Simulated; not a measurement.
This session for a convergence test of the plane-wave cutoff of TiTeS, space group P3m1 with the DFT code, driven from Python holds a mistake.

The cells in order, each with its output:

**Cell 1**
```python
import warnings

import dft as az
import pandas as pd
from pymatgen.core import Lattice, Structure
from pymatgen.io.ase import AseAtomsAdaptor
```

**Cell 2**
```python
warnings.simplefilter('ignore', az.DeckWarning)

pmg_structure = Structure(
    Lattice([(3.6035, 0.0, 0.0), (-1.80175, 3.12072, 0.0), (0.0, 0.0, 6.52559)]),
    ['Ti', 'Te', 'S'],
    [
        (1 / 3, 2 / 3, 0.03327),
        (0.0, 0.0, 0.74701),
        (2 / 3, 1 / 3, 0.21972),
    ],
)
crystal = az.Crystal.from_ase(AseAtomsAdaptor.get_atoms(pmg_structure))
```

**Cell 3**
```python
model = (
    crystal.calculation()
    .functional(az.Functional.PBESOL)
    .occupations(az.OccupationsMethod.FIXED)
    .kpoints(mesh=(6, 6, 4))
    .stress()
)
```

**Cell 4**
```python
rows = []
for value in [250, 300, 350, 400, 450, 500]:
    report = model.basis(value).run(threads=1, backend='cpu').report
    rows.append((value, report['free_energy_ev'] / len(report['lattice']['sites']), report['n_iterations'], sum(report['stress_gpa'][i][i] for i in range(3)) / 3, report['n_pw']))
```
Output:
```text
RunWarning: iter 1: σ=0 fill of 17 bands saw a band overlap (occupied 8.9387 eV > unoccupied 8.6444 eV) — on an unconverged iterate often a transient of an unconverged empty band; one that stands at the close is told there (band_overlap_at_count); if the run fails to converge, the spectrum is likely genuinely metallic [...]
RunWarning: the bands overlap at the fill by count (17 filled at each k-point of a channel): the highest filled level, 8.736675 eV at k-index 2, stands 0.2749 eV over the lowest empty one, 8.461730 eV at k-index 13, so that a fill of the lowest levels lies lower and no gap is reported. A metal, or a carrier in a [...]
```

**Cell 5**
```python
table = pd.DataFrame(rows, columns=['cutoff (eV)', 'F/atom (eV)', 'iterations', 'P (GPa)', 'plane waves'])
table.round(5)
```
Output:
```text
   cutoff (eV)  F/atom (eV)  iterations  P (GPa)  plane waves
0          250  -3420.48143           8 -1.77073          665
1          300  -3421.06610           8 -2.56640          859
2          350  -3421.12938           8 -2.53612         1123
3          400  -3421.13379           8 -2.53831         1323
4          450  -3421.13426           8 -2.54113         1595
5          500  -3421.13454           8 -2.54307         1907
```

**Cell 6**
```python
# differences from the last row
for row in rows[:-1]:
    shift = 1000 * (row[1] - rows[-1][1])
    print(f'{row[0]}: {shift:+.2f} meV/atom' + ('  (within 1 meV)' if abs(shift) < 1 else ''))
```
Output:
```text
250: +653.11 meV/atom
300: +68.44 meV/atom
350: +5.16 meV/atom
400: +0.75 meV/atom  (within 1 meV)
450: +0.28 meV/atom  (within 1 meV)
```

No error stopped it. What is wrong with the input all the same?

The fault: fixed occupations, though the bands overlap at this level of theory. The change:

```diff
--- before
+++ after
@@
     .functional(az.Functional.PBESOL)
-    .occupations(az.OccupationsMethod.FIXED)
+    .occupations('fermi_dirac', width=0.05)
     .kpoints(mesh=(6, 6, 4))
```

Notebook, run cell by cell (the value of a cell's last expression is shown):

(earlier cells as before)

**Cell 3**
```python
model = (
    crystal.calculation()
    .functional(az.Functional.PBESOL)
    .occupations('fermi_dirac', width=0.05)
    .kpoints(mesh=(6, 6, 4))
    .stress()
)
```

**Cell 4**
```python
rows = []
for value in [250, 300, 350, 400, 450, 500]:
    report = model.basis(value).run(threads=1, backend='cpu').report
    rows.append((value, report['free_energy_ev'] / len(report['lattice']['sites']), report['n_iterations'], sum(report['stress_gpa'][i][i] for i in range(3)) / 3, report['n_pw']))
```

**Cell 5**
```python
table = pd.DataFrame(rows, columns=['cutoff (eV)', 'F/atom (eV)', 'iterations', 'P (GPa)', 'plane waves'])
table.round(5)
```
Output:
```text
   cutoff (eV)  F/atom (eV)  iterations  P (GPa)  plane waves
0          250  -3420.49226           8 -1.93485          665
1          300  -3421.07653           8 -2.68015          859
2          350  -3421.13996           7 -2.64851         1123
3          400  -3421.14438           7 -2.65064         1323
4          450  -3421.14484           7 -2.65346         1595
5          500  -3421.14512           7 -2.65540         1907
```

**Cell 6**
```python
# differences from the last row
for row in rows[:-1]:
    shift = 1000 * (row[1] - rows[-1][1])
    print(f'{row[0]}: {shift:+.2f} meV/atom' + ('  (within 1 meV)' if abs(shift) < 1 else ''))
```
Output:
```text
250: +652.86 meV/atom
300: +68.60 meV/atom
350: +5.17 meV/atom
400: +0.75 meV/atom  (within 1 meV)
450: +0.28 meV/atom  (within 1 meV)
```

The run is spin-unpolarised. For a metal this k-point mesh is coarse: on a finer one energies can move by several to tens of meV an atom and pressures by half a GPa or more, differences at one mesh by less. Pressure is positive in compression. The structure comes from a database of computed cells and needn't be a stable or known phase. Shifts are counted from the last row, which is itself no proven limit. The script silences the warnings on its input, which a real study should read. Hardware and time: 19 s on 1 thread of Arm Neoverse V2, with other jobs on the host, peak memory 0.53 GiB.
